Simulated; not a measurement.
# MnO2: magnetic states, part 2 of 3

The task, for MnO2: find which magnetic order is lowest.

DFT PBE+U, scalar-relativistic, plane waves, PAW.

### 4 Relaxing from the start: ferromagnetic

The input, input.yaml:

```yaml
crystal:
  lattice:
    - [1.4284348394, 0.824707239, 4.5839315268]
    - [-1.4284348394, 0.824707239, 4.5839315268]
    - [0.0, -1.6494144781, 4.5839315268]
  atoms:
    - { symbol: Mn, position: [0.0, 0.0, 0.0], spin: 4.0 }
    - { symbol: O, position: [0.26436449, 0.26436449, 0.26436449] }
    - { symbol: O, position: [0.73563551, 0.73563551, 0.73563551] }
basis:
  ecutwfc: 420
kpoints:
  mp_grid: { grid: [12, 12, 12] }
hamiltonian:
  xc: pbe
  hubbard: { sites: [{ species: Mn, l: d, u_eff: 3.9 }] }
scf:
  occupations: { method: gaussian, width: 0.02 }
output:
  forces: true
  stress: true
  eigenvalues: true
  populations: true
  write_density: true
  write_potential: true
  elf: true
  volumetric_format: npy
magnetization:
  spin_polarized: true
relax:
  adjacent_minimum: "off"
  f_tol: 0.01
  max_steps: 60
  cell: { stress_tol: 0.05 }
```

Started as:

```console
dft run input.yaml --threads 1 --pin off --max-ram 2560MiB --backend cpu --events-out ev --progress --plain --runs-dir out
```

What it wrote:

```text
Warning: RAYON_NUM_THREADS=1 ignored (pool sized by the plan → 1); use --threads N
basis.fft_grid_basis auto: the FFT boxes are laid along the combinations [[1, -1, 0], [0, 1, 0], [0, -1, 1]] of the cell's own vectors, 2.857, 4.872 and 2.857 Å long. The dense box has 20×36×20 points. Along the cell's own vectors, as sized, it would have 36×36×36, 3.24 times as many. Of the 12 symmetry operations that the crystal satisfies within crystal.symmetry.tolerance (time reversal apart; of a slab, those that keep its plane) the dense box along the cell's own vectors carries 12, and the one as laid loses 8 of those. basis.fft_grid_basis: typed keeps the cell's own vectors: state it where this run's energies or levels are differenced outside the engine with another run's, or held beside a run that keeps those vectors. Those combinations have planes normal to reciprocal vector 3, as the cell's own vectors have. Each planar average written beside output.write_density, output.write_potential has a row for each plane of the box: 20. The volumetric files lie along those combinations, not along the cell's own vectors: a cube or XSF file states them, and fields.json those of NumPy files.
Mn: projections on atomic orbitals take those of the free atom [Ne] 3s2 3p6 3d5 4s2, of charge +0.00 (hamiltonian.pseudopotentials.projection_atoms); the dataset's partial waves leave at most 9.0e-7 of an orbital's norm unspanned inside its sphere
O: projections on atomic orbitals take those of the free atom [He] 2s2 2p4, of charge +0.00 (hamiltonian.pseudopotentials.projection_atoms); the dataset's partial waves leave at most 1.9e-8 of an orbital's norm unspanned inside its sphere
Engine: dft, aarch64-unknown-linux-gnu
Pseudopotentials: kind: paw
Pseudopotential: Mn, paw, valence charge 15, recommended cutoff 420 eV (normal), Mn.paw
Pseudopotential: O, paw, valence charge 6, recommended cutoff 420 eV (normal), O.paw
Functional definition: PBE
  parameter kappa = 0.804
  parameter beta = 0.06672455060314922
  exchange = pbe_x(kappa = kappa, mu = beta*pi^2/3)
  correlation = pbe_c(beta = beta)
Crystal: 3 atoms, lattice volume = 32.400 Å³
Basis set: ecut = 420 eV, 651 PW (Γ), FFT grids on a1−a2, a2, −a2+a3, exchange–correlation on 40×72×40 points (8 copies of the dense FFT grid, shifted against one another)
Bands: 20, of which v1, the nominal top of the filled ones, is band 14 counted from 1 (13 counted from 0)
Symmetry: 12 space group operations
Space group: R-3m (ITA 166), of the structure as read, at distance tolerance 3.2e-5 Å
Magnetic group: BNS 166.97 (UNI 1327), of the structure as read, at distance tolerance 3.2e-5 Å
k-points: 189 of 1728
Non-local potential: Mn, projectors of the file, l = 0: 3, l = 1: 2, l = 2: 3, l = 3: 1
Non-local potential: O, projectors of the file, l = 0: 2, l = 1: 2, l = 2: 1
PAW form: soft (Blöchl's): semilocal exchange-correlation on the pseudo side does not see the compensation charge
PAW one-centre angular grid: Mn, 590 points (default); XC on 64 Gauss nodes
PAW one-centre angular grid: O, 110 points (default); XC on 64 Gauss nodes
Initial density: superposition of atomic densities (chi_scale 0.1, normalization cell, long waves kept (reshape's long-wave potential 0.12 eV rms))
Starting moments: Σ|m| = 4 μB on 1 of 3 sites
Initial wavefunctions: pseudopotential atomic-orbital guess
Functional: x = pbe(κ = 0.804, μ = 0.2195149727645171), c = pbe(β = 0.06672455060314922)
SCF iter   1: F=—  HF=-5032.268940 eV  |F-HF|=—  |Δ(HF+E_count)|=         —  Δρ=1.11e-1 (↑1.11e-1 ↓9.18e-2)  dr2=1.37e1  dr2_m=2.54e-1  M=3.002 μB ∫|m|=3.849 μB  β_m=0.30  ethr=3.10e-3  ⟨swp⟩=5.6  Hψ=33041  notcnv=0
preconditioner: auto → none  [insulator: Δε(μ)=0.037 eV  Ē_g=14.301 eV  σ=0.020 eV  W_gap=0.50  n_scr=8 (ndim 8)  ℏωp=28.4 eV  f_vac=0.071  D(μ)=0.33/eV (n_scr^D=0)  ε∞_Penn≈5.0]
SCF iter   2: F=—  HF=-5032.252364 eV  |F-HF|=—  |Δ(HF+E_count)|=   1.66e-2  Δρ=1.18e-1 (↑1.18e-1 ↓8.08e-2)  dr2=9.81e0  dr2_m=4.48e-1  M=3.000 μB ∫|m|=3.643 μB  β_m=0.30  ethr=3.10e-3  ⟨swp⟩=3.6  Hψ=19691  notcnv=0  defer=641
SCF iter   3: F=—  HF=-5030.862882 eV  |F-HF|=—  |Δ(HF+E_count)|=    1.39e0  Δρ=3.10e-2 (↑3.10e-2 ↓2.74e-2)  dr2=4.09e-1  dr2_m=9.94e-2  M=3.000 μB ∫|m|=3.802 μB  β_m=0.30  ethr=3.10e-3  ⟨swp⟩=3.5  Hψ=18026  notcnv=0  defer=719
SCF iter   4: F=—  HF=-5030.993953 eV  |F-HF|=—  |Δ(HF+E_count)|=   1.31e-1  Δρ=2.17e-2 (↑2.17e-2 ↓1.42e-2)  dr2=1.90e-1  dr2_m=4.23e-2  M=3.000 μB ∫|m|=3.793 μB  β_m=1.00  ethr=1.52e-3  ⟨swp⟩=2.9  Hψ=13832  notcnv=0  defer=719
SCF iter   5: F=—  HF=-5031.069752 eV  |F-HF|=—  |Δ(HF+E_count)|=   7.58e-2  Δρ=1.64e-2 (↑1.64e-2 ↓7.50e-3)  dr2=1.76e-1  dr2_m=7.02e-3  M=3.000 μB ∫|m|=3.712 μB  β_m=0.30  ethr=7.02e-4  ⟨swp⟩=2.8  Hψ=13222  notcnv=0  defer=724
SCF iter   6: F=—  HF=-5031.082978 eV  |F-HF|=—  |Δ(HF+E_count)|=   1.32e-2  Δρ=4.63e-3 (↑4.63e-3 ↓2.02e-3)  dr2=2.83e-3  dr2_m=3.14e-3  M=3.000 μB ∫|m|=3.691 μB  β_m=0.30  ethr=6.53e-4  ⟨swp⟩=2.2  Hψ=10789  notcnv=0  defer=726
Mixer restart at iter 6: flushing history
spin-set hold released at iteration 6 (site moments contracting): the magnetisation degrees of freedom join the quasi-Newton model from the next iteration; the mixer history was flushed
SCF iter   7: F=—  HF=-5031.102679 eV  |F-HF|=—  |Δ(HF+E_count)|=   1.97e-2  Δρ=3.99e-3 (↑3.30e-3 ↓3.99e-3)  dr2=3.22e-4  dr2_m=3.82e-3  M=3.000 μB ∫|m|=3.658 μB  β_m=0.65  ethr=1.05e-5  ⟨swp⟩=2.2  Hψ=11750  notcnv=0  defer=726
SCF iter   8: F=—  HF=-5031.144181 eV  |F-HF|=—  |Δ(HF+E_count)|=   4.15e-2  Δρ=1.40e-2 (↑1.40e-2 ↓3.22e-3)  dr2=8.75e-2  dr2_m=9.39e-3  M=3.000 μB ∫|m|=3.556 μB  β_m=0.20  ethr=1.19e-6  ⟨swp⟩=3.0  Hψ=17805  notcnv=0  defer=726  recentre
SCF iter   9: F=—  HF=-5031.125976 eV  |F-HF|=—  |Δ(HF+E_count)|=   1.82e-2  Δρ=3.79e-3 (↑3.13e-3 ↓3.79e-3)  dr2=1.83e-4  dr2_m=3.51e-3  M=3.000 μB ∫|m|=3.586 μB  β_m=0.40  ethr=1.19e-6  ⟨swp⟩=3.0  Hψ=18579  notcnv=0  defer=726
SCF iter  10: F=—  HF=-5031.140525 eV  |F-HF|=—  |Δ(HF+E_count)|=   1.45e-2  Δρ=1.50e-3 (↑7.15e-4 ↓1.50e-3)  dr2=2.01e-4  dr2_m=3.57e-4  M=3.000 μB ∫|m|=3.469 μB  β_m=0.47  ethr=6.78e-7  ⟨swp⟩=2.4  Hψ=15797  notcnv=0  defer=736
SCF iter  11: F=—  HF=-5031.141435 eV  |F-HF|=—  |Δ(HF+E_count)|=   9.10e-4  Δρ=2.22e-4 (↑2.18e-4 ↓2.22e-4)  dr2=5.37e-6  dr2_m=1.18e-5  M=3.000 μB ∫|m|=3.429 μB  β_m=0.70  ethr=6.78e-7  ⟨swp⟩=2.0  Hψ=13321  notcnv=0  defer=736
SCF iter  12: F=—  HF=-5031.141444 eV  |F-HF|=—  |Δ(HF+E_count)|=   8.45e-6  Δρ=9.36e-5 (↑3.68e-5 ↓9.36e-5)  dr2=8.50e-7  dr2_m=1.18e-6  M=3.000 μB ∫|m|=3.427 μB  β_m=0.75  ethr=1.99e-8  ⟨swp⟩=2.0  Hψ=10515  notcnv=0  defer=736
iter 13 did not close the SCF: its close was put off until two iterations running show no level that it waits for move by more than its bar (scf_convergence_deferred on its scf_iter line)
SCF iter  13: F=-5031.141444 eV  HF=-5031.141444 eV  |F-HF|=3.96e-8  |Δ(HF+E_count)|=   6.78e-7  Δρ=1.22e-5 (↑1.22e-5 ↓7.99e-6)  dr2=5.98e-8  dr2_m=1.26e-8  M=3.000 μB ∫|m|=3.426 μB  β_m=0.76  ethr=3.70e-10  ⟨swp⟩=12.5  Hψ=58541  notcnv=0
iter 14 did not close the SCF: its close was put off until two iterations running show no level that it waits for move by more than its bar (scf_convergence_deferred on its scf_iter line)
SCF iter  14: F=-5031.141444 eV  HF=-5031.141444 eV  |F-HF|=3.69e-9  |Δ(HF+E_count)|=   4.07e-9  Δρ=3.07e-6 (↑3.07e-6 ↓2.27e-6)  dr2=5.55e-9  dr2_m=8.94e-10  M=3.000 μB ∫|m|=3.426 μB  β_m=0.82  ethr=2.22e-10  ⟨swp⟩=6.2  Hψ=41377  notcnv=0
SCF iter  15: F=-5031.141444 eV  HF=-5031.141444 eV  |F-HF|=1.89e-10  |Δ(HF+E_count)|=  2.55e-10  Δρ=7.96e-7 (↑7.96e-7 ↓4.42e-7)  dr2=2.60e-10  dr2_m=4.81e-11  M=3.000 μB ∫|m|=3.426 μB  ethr=2.06e-11  ⟨swp⟩=5.2  Hψ=37080  notcnv=0
SCF 1 converged in 15 iterations: F = -5031.141444 eV  dr2 = 2.60e-10
relax step   1: F+E_penalty+E_count = -5031.14144427 eV  Δ(F+E_penalty+E_count) = +0.000e0 eV  max|allowed force component| = 4.580e-1 eV/Å  Δτ_max = 0.0000 Å  P = +10.218 GPa  Ω = 32.400 Å³  (15 SCF iters, dr2 threshold 1.00e-7 eV, accepted)
[... from here on, the SCF cycles and remarks between the steps are left out, and one step in 2 is shown ...]
relax step   2: F+E_penalty+E_count = -5031.17686380 eV  Δ(F+E_penalty+E_count) = -3.542e-2 eV  max|allowed force component| = 3.980e-1 eV/Å  Δτ_max = 0.0492 Å  P = +4.327 GPa  Ω = 34.693 Å³  energy of the carried Pulay correction = -1.062e-2 eV  (8 SCF iters, dr2 threshold 3.00e-7 eV, accepted)
relax step   4: F+E_penalty+E_count = -5031.18903268 eV  Δ(F+E_penalty+E_count) = -1.265e-3 eV  max|allowed force component| = 1.041e-2 eV/Å  Δτ_max = 0.0081 Å  P = +0.061 GPa  Ω = 34.965 Å³  energy of the carried Pulay correction = -1.183e-2 eV  (7 SCF iters, dr2 threshold 3.00e-7 eV, accepted)
relax step   6: F+E_penalty+E_count = -5031.20764290 eV  Δ(F+E_penalty+E_count) = -1.853e-2 eV  max|allowed force component| = 1.390e-4 eV/Å  Δτ_max = 0.0000 Å  P = +0.872 GPa  Ω = 34.948 Å³  stress off target by 1.10e0 GPa  SCF on the basis re-selected at this cell (its energy is not comparable with the rows above)  (9 SCF iters)
relax step   8: F+E_penalty+E_count = -5031.20481566 eV  Δ(F+E_penalty+E_count) = +2.260e-3 eV  max|allowed force component| = 7.097e-3 eV/Å  Δτ_max = 0.0117 Å  P = +0.025 GPa  Ω = 36.328 Å³  energy of the carried Pulay correction = -7.402e-3 eV  (6 SCF iters, dr2 threshold 3.00e-7 eV, accepted)
relax step  10: F+E_penalty+E_count = -5031.21406241 eV  Δ(F+E_penalty+E_count) = -9.185e-3 eV  max|allowed force component| = 2.147e-4 eV/Å  Δτ_max = 0.0000 Å  P = +0.179 GPa  Ω = 36.318 Å³  stress off target by 5.26e-1 GPa  SCF on the basis re-selected at this cell (its energy is not comparable with the rows above)  (9 SCF iters)
relax step  12: F+E_penalty+E_count = -5031.21100599 eV  Δ(F+E_penalty+E_count) = +1.804e-3 eV  max|allowed force component| = 3.945e-3 eV/Å  Δτ_max = 0.0089 Å  P = -0.011 GPa  Ω = 37.224 Å³  energy of the carried Pulay correction = -4.638e-3 eV  (6 SCF iters, dr2 threshold 1.37e-7 eV, accepted)
relax step  14: F+E_penalty+E_count = -5031.21453422 eV  Δ(F+E_penalty+E_count) = +1.887e-3 eV  max|allowed force component| = 1.245e-3 eV/Å  Δτ_max = 0.0122 Å  P = +0.034 GPa  Ω = 37.747 Å³  energy of the carried Pulay correction = -2.521e-3 eV  (6 SCF iters, dr2 threshold 1.83e-7 eV, accepted)
relax step  16: F+E_penalty+E_count = -5031.21745410 eV  Δ(F+E_penalty+E_count) = -3.639e-3 eV  max|allowed force component| = 2.977e-3 eV/Å  Δτ_max = 0.0000 Å  P = +0.021 GPa  Ω = 37.894 Å³  stress off target by 1.58e-1 GPa  SCF on the basis re-selected at this cell (its energy is not comparable with the rows above)  (7 SCF iters)
relax step  18: F+E_penalty+E_count = -5031.21547705 eV  Δ(F+E_penalty+E_count) = +3.589e-4 eV  max|allowed force component| = 4.235e-4 eV/Å  Δτ_max = 0.0017 Å  P = +0.002 GPa  Ω = 38.377 Å³  energy of the carried Pulay correction = -2.263e-3 eV  (8 SCF iters, accepted)
relax step  20: F+E_penalty+E_count = -5031.21689638 eV  Δ(F+E_penalty+E_count) = +1.015e-3 eV  max|allowed force component| = 3.129e-4 eV/Å  Δτ_max = 0.0054 Å  P = -0.035 GPa  Ω = 38.629 Å³  energy of the carried Pulay correction = -1.098e-3 eV  (6 SCF iters, dr2 threshold 3.38e-8 eV, accepted)
relax step  22: F+E_penalty+E_count = -5031.21743878 eV  Δ(F+E_penalty+E_count) = +6.161e-4 eV  max|allowed force component| = 3.613e-4 eV/Å  Δτ_max = 0.0033 Å  P = +0.008 GPa  Ω = 38.782 Å³  energy of the carried Pulay correction = -6.692e-4 eV  (6 SCF iters, dr2 threshold 1.60e-8 eV, accepted)
relax step  24: F+E_penalty+E_count = -5031.21815924 eV  Δ(F+E_penalty+E_count) = -1.000e-3 eV  max|allowed force component| = 4.142e-4 eV/Å  Δτ_max = 0.0000 Å  P = +0.023 GPa  Ω = 38.846 Å³  stress off target by 6.12e-2 GPa  SCF on the basis re-selected at this cell (its energy is not comparable with the rows above)  (7 SCF iters)
relax step  26: F+E_penalty+E_count = -5031.21824158 eV  Δ(F+E_penalty+E_count) = -7.137e-4 eV  max|allowed force component| = 6.642e-4 eV/Å  Δτ_max = 0.0000 Å  P = +0.023 GPa  Ω = 38.999 Å³  stress off target by 4.81e-2 GPa  SCF on the basis re-selected at this cell (its energy is not comparable with the rows above)  (6 SCF iters)
[... 1 line left out ...]
SCF converged after 6 iterations
Magnetization: 3.0000 μB (15.0000 up, 12.0000 down)
Absolute magnetization: 3.6292 μB (∫|ρ↑−ρ↓|, with the PAW one-centre terms)
Spin contamination: 0.1506 ħ² per cell (⟨S²⟩ above its minimum at these occupations)
Per-site moments (μB) at R_I (Å): [(2.8641416042623504, 0.7986598741739708), (-0.14036992391747807, 0.7986598741739708), (-0.14036992391747827, 0.7986598741739719)]
Free energy (F): -5031.218242 eV
Harris-Foulkes:  -5031.218242 eV  (|F-HF|=6.37e-12)
Internal energy: -5031.218242 eV  (E = F + TS)
E sigma→0 (E₀):  -5031.218242 eV
Fermi energy:    5.658727 eV
--- Per-component energies (eV) ---
  E_band       = -433.962855
  E_kinetic    = 645.902249
  E_local      = -4307.145525  (includes V_loc(G=0)·N_el)
  E_nonlocal   = 334.149778
  E_hartree    = 1795.079955
  E_xc         = -259.841691
  E_vxc        = -331.880762  (∫ρ·V_xc dr)
  E_hubbard    = 2.301755  (on-site DFT+U / exact-exchange correction)
  E_vhub       = -5.146345  (the Hubbard potential's part of the band-sum identity)
  E_paw        = -1610.852301  (= ΣΔE_a)
  E_vpaw       = -360.007176  (= ΣTr[D̂ρ^β])
  E_aug_tail   = 0.004850  (compensation charges beyond the density's cutoff)
  E_ewald      = -1630.817311
  E_smearing   = -0.000000  (= −TS)
  E_closure    = -0.000000  (closes the sum)
  Σ components = -5031.218242   (vs F -5031.218242, Δ=0.00e0)
--- Forces (eV/Å), atoms counted from 1 ---
  atom   1  Mn    -0.00000000     0.00000000    -0.00000000
  atom   2  O      0.00000000     0.00000000    -0.00066418
  atom   3  O      0.00000000    -0.00000000     0.00066418
  max |Σ_I F_I| component: 9.25e-18 eV/Å
--- Stress (GPa, compression-positive) ---
        0.010097       0.000000      -0.000000
        0.000000       0.010097      -0.000000
       -0.000000      -0.000000       0.048101
  P = ⅓ Tr σ = 0.0228 GPa (0.228 kbar)
--- Band table (eV; the first three rows and the last of 378) ---
  k-point 0 ↑: bands = ["-76.6668", "-45.3157", "-45.2984", "-45.2984", "-13.6420", "-11.5066", "-1.4357", "-0.8896", "-0.8896", "1.0904", "1.0904", "4.1019", "4.2690", "4.2690", "4.2839", "7.8745", "7.8745", "11.8772", "15.2906", "17.7501"]
  k-point 1 ↑: bands = ["-76.6659", "-45.3144", "-45.3067", "-45.3003", "-13.5580", "-11.5334", "-1.3457", "-0.9378", "-0.7945", "1.0001", "1.0425", "3.7678", "4.2813", "4.3580", "4.4078", "7.6413", "7.8249", "12.1779", "15.5966", "17.8514"]
  k-point 2 ↑: bands = ["-76.6632", "-45.3295", "-45.3109", "-45.3055", "-13.3217", "-11.6069", "-1.1808", "-0.9702", "-0.5179", "0.7762", "0.8881", "3.2761", "4.2514", "4.3185", "4.6430", "7.0925", "7.7193", "12.9709", "16.3395", "18.1494"]
  k-point 188 ↓: bands = ["-72.9979", "-41.7786", "-41.7786", "-41.5940", "-13.7080", "-11.7739", "0.9039", "0.9039", "1.1607", "3.5124", "4.0096", "4.0096", "7.8194", "7.8194", "9.0767", "9.9224", "9.9224", "13.7785", "14.3955", "17.6149"]
Occupation matrices written to <dir>
--- Relaxed structure (18 steps of the walk, 18 accepted, 8 SCFs on fresh bases) ---
  F+E_penalty+E_count = -5031.21824158 eV   max|allowed force component| = 6.642e-4 eV/Å   (the final SCF, on the basis selected at the relaxed cell)
  cell:  # Å, volume = 38.9991 Å³
    - [1.4602623620874362, 0.843082867819464, 5.279611725521416]
    - [-1.4602623620874362, 0.843082867819464, 5.279611725521416]
    - [2.1105880272332747e-34, -1.6861657356965156, 5.27961172551222]
  atoms:
    - { symbol: Mn, position: [1.2351721759880578e-19, 1.2351721759880564e-19, 1.235172175986485e-19] }
    - { symbol: O, position: [0.2732544649766554, 0.2732544649766554, 0.2732544649766554] }
    - { symbol: O, position: [0.7267455350233449, 0.7267455350233449, 0.7267455350233449] }
--- Löwdin populations: 3 sites ---
  site symbol       q [e]    m [muB]
     0     Mn     13.5293     3.2644
     1      O      6.6738    -0.1460
     2      O      6.6738    -0.1460
  spilling = 0.004561 (of n_electrons = 27.000000)
```

It took 9.3 min on 1 thread of Arm Neoverse V1, shared host; peak memory 0.55 GiB.

The steps of the relaxation:

```csv
step,energy from step 1 (eV/cell),largest force component (eV/Å),pressure (GPa),volume (Å³)
1,0.0000,0.4580,10.22,32.40
2,-0.0354,0.3980,4.33,34.69
3,-0.0463,0.1269,1.07,34.99
4,-0.0476,0.0104,0.06,34.96
5,-0.0477,0.0002,0.00,34.95
6,-0.0662,0.0001,0.87,34.95
7,-0.0656,0.0080,0.28,35.83
8,-0.0634,0.0071,0.03,36.33
9,-0.0634,0.0001,0.00,36.32
10,-0.0726,0.0002,0.18,36.32
11,-0.0714,0.0005,0.10,36.83
12,-0.0696,0.0039,-0.01,37.22
13,-0.0750,0.0040,0.06,37.22
14,-0.0731,0.0012,0.03,37.75
15,-0.0724,0.0031,-0.02,37.89
16,-0.0760,0.0030,0.02,37.89
17,-0.0744,0.0005,0.01,38.30
18,-0.0740,0.0004,0.00,38.38
19,-0.0765,0.0005,0.02,38.38
20,-0.0755,0.0003,-0.03,38.63
21,-0.0766,0.0002,0.02,38.63
22,-0.0760,0.0004,0.01,38.78
23,-0.0757,0.0004,0.00,38.85
24,-0.0767,0.0004,0.02,38.85
25,-0.0761,0.0006,-0.01,39.00
26,-0.0768,0.0007,0.02,39.00
```

Step 1 is the start. Steps 6, 10, 13, 16, 19, 21, 24, 26 each repeat the geometry before them on a plane-wave basis chosen anew, so the energy can jump there without any move. The walk judges its steps with a correction for the finite basis (Pulay term) that this column leaves out, so accepted steps can climb here and lower ones be refused.

Lengths and angles in the start's conventional setting:

|  | before | after | change |
| --- | --- | --- | --- |
| a (Å) | 2.857 | 2.921 | +2.2 % |
| b (Å) | 2.857 | 2.921 | +2.2 % |
| c (Å) | 13.752 | 15.839 | +15.2 % |
| volume (Å³/atom) | 10.80 | 13.00 | +20.4 % |
| shortest distance (Å) | 1.903 | 1.936 | +1.8 % |
| space group (0.01 Å) | R-3m | R-3m | same |

The end holds layers, chains or molecules that no bond joins, and this functional has no dispersion term, so the space between them comes out too large.

The run keeps the 12 symmetry operations of the start, so it could not have lowered the symmetry.

By site:

```
atom  moment in the atom's sphere (μB)  Löwdin electrons
 Mn1                              2.86             13.53
  O2                             -0.14              6.67
  O3                             -0.14              6.67
```

The maps below are laid out on this run's own conventional cell (a, b, c = 2.921, 2.921, 15.839 Å).

Density in a lattice plane of the grid's cell (edges 2.92 and 15.84 Å, at 0.000 of the third edge), which holds Mn and O.

Ten even steps from '0' (0.00 e/Å³) to '9' (28.20 e/Å³):
```
000000
000000
000000
000000
100000
100000
000000
000000
000000
000000
000000
000000
000000
100000
100000
000000
000000
000000
000000
920002
```
Columns run along the first of these edges and rows up along the second, over one cell in 6 and 20 even steps from the bottom left corner. Atoms in the plane (fractional): Mn at (0.00, 0.00), O at (0.00, 0.27), O at (0.00, 0.73).

ELF in the same plane.

Values, 12 rows by 6 columns:
```
0.06 0.11 0.46 0.65 0.46 0.11
0.03 0.01 0.00 0.00 0.00 0.01
0.79 0.84 0.46 0.04 0.46 0.84
0.48 0.28 0.11 0.19 0.11 0.28
0.01 0.08 0.46 0.67 0.46 0.08
0.00 0.00 0.00 0.00 0.00 0.00
0.01 0.08 0.46 0.67 0.46 0.08
0.48 0.28 0.11 0.19 0.11 0.28
0.79 0.84 0.46 0.04 0.46 0.84
0.03 0.01 0.00 0.00 0.00 0.01
0.06 0.11 0.46 0.65 0.46 0.11
0.90 0.66 0.12 0.12 0.12 0.66
```
Columns run along the first of these edges and rows up along the second, over one cell in 6 and 12 even steps from the bottom left corner. Atoms in the plane (fractional): Mn at (0.00, 0.00), O at (0.00, 0.27), O at (0.00, 0.73).

Both are smooth fields of the valence electrons: close to the nuclei they are not physical.

Spin density (up less down) in a lattice plane of the grid's cell (edges 2.92 and 15.84 Å, at 0.000 of the third edge), which holds Mn and O.

Ten even steps from ' ' (-0.18 e/Å³) to '@' (7.04 e/Å³):
```
            
            
            
            
            
            
            
            
            
            
            
            
            
            
            
            
            
            
            
@@::      ::
```
Columns run along the first of these edges and rows up along the second, over one cell in 6 and 20 even steps from the bottom left corner. Atoms in the plane (fractional): Mn at (0.00, 0.00), O at (0.00, 0.27), O at (0.00, 0.73).

Outside the cores ELF peaks at 0.88 beside O, off the lines to its neighbours, 0.6 Å from O; 0.85 on the O–Mn line, 0.6 Å from O; 0.83 in the shell around O, 0.6 Å from O.

Result: -1677.0727 eV/atom at zero smearing, volume 13.00 Å³/atom and a gap of 1.82 eV on the mesh. Site moments in spheres: Mn +2.86, O -0.14 (×2) μB; cell moment 3.00 μB.

(Continued in part 3 of 3.)
